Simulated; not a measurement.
Program: an electronic-structure code.

Input file:

```yaml
accuracy: low
crystal:
  lattice:
    - [-2.90158, -5.025684, 0.0]
    - [4.35237, -2.512842, 0.0]
    - [0.0, 0.0, 5.67734]
  atoms:
    - { symbol: W, position: [0.7722432, 0.53633218, -0.0137756] }
    - { symbol: C, position: [0.52851091, 0.68718046, 0.27992764] }
    - { symbol: W, position: [0.742848, 0.56818437, 0.50491176] }
    - { symbol: C, position: [0.53612984, 0.73024754, 0.78170885] }
    - { symbol: W, position: [0.51745449, 0.02551578, 0.00345617] }
    - { symbol: C, position: [0.25844726, 0.21254968, 0.23903441] }
    - { symbol: W, position: [0.51845281, 0.02565327, 0.45182863] }
    - { symbol: C, position: [0.28760224, 0.19555295, 0.77920368] }
    - { symbol: W, position: [0.2143501, 0.54520468, -0.01187296] }
    - { symbol: C, position: [0.01583214, 0.72744472, 0.26541039] }
    - { symbol: W, position: [0.24894263, 0.56877375, 0.48618048] }
    - { symbol: C, position: [-0.00089316, 0.70297443, 0.75424705] }
    - { symbol: W, position: [-0.00549101, 0.07911845, -0.03764593] }
    - { symbol: C, position: [0.79929983, 0.26484161, 0.25507775] }
    - { symbol: W, position: [0.01445498, 0.05152075, 0.52048971] }
    - { symbol: C, position: [0.72967535, 0.13749811, 0.74526403] }
basis:
  ecutwfc: 420.0
kpoints:
  mp_grid: { grid: [2, 2, 2] }
hamiltonian:
  xc: lda
  pseudopotentials: { kind: paw, paw: { folder: soft_1 } }
scf:
  occupations: { method: fermi_dirac, width: 0.36 }
  lower_state_search: "off"
  max_iter: 53
md:
  timestep: 0.75
  n_steps: 25
  ensemble: nvt_langevin
  initial_velocities: maxwell_boltzmann
  seed: 429255
  friction: 0.02
```

Launched with:

```bash
$ dft run input.yaml --threads 1 --pin off --max-ram 3072MiB --backend cpu --events-out ev --progress --plain --runs-dir out
```

Task: Does this input run?

Result: The input was rejected before any iteration.

```
Error: invalid value for `md.temperature`: is required — the nvt_* ensembles, npt_langevin and the maxwell_boltzmann velocity draw need a target temperature in K
```

Run time: the LDA dynamics run behind this (16 atoms in its input) lasted 0.02 s of wall time on one thread of Arm Neoverse V2. The host was shared, and the program was a development build.
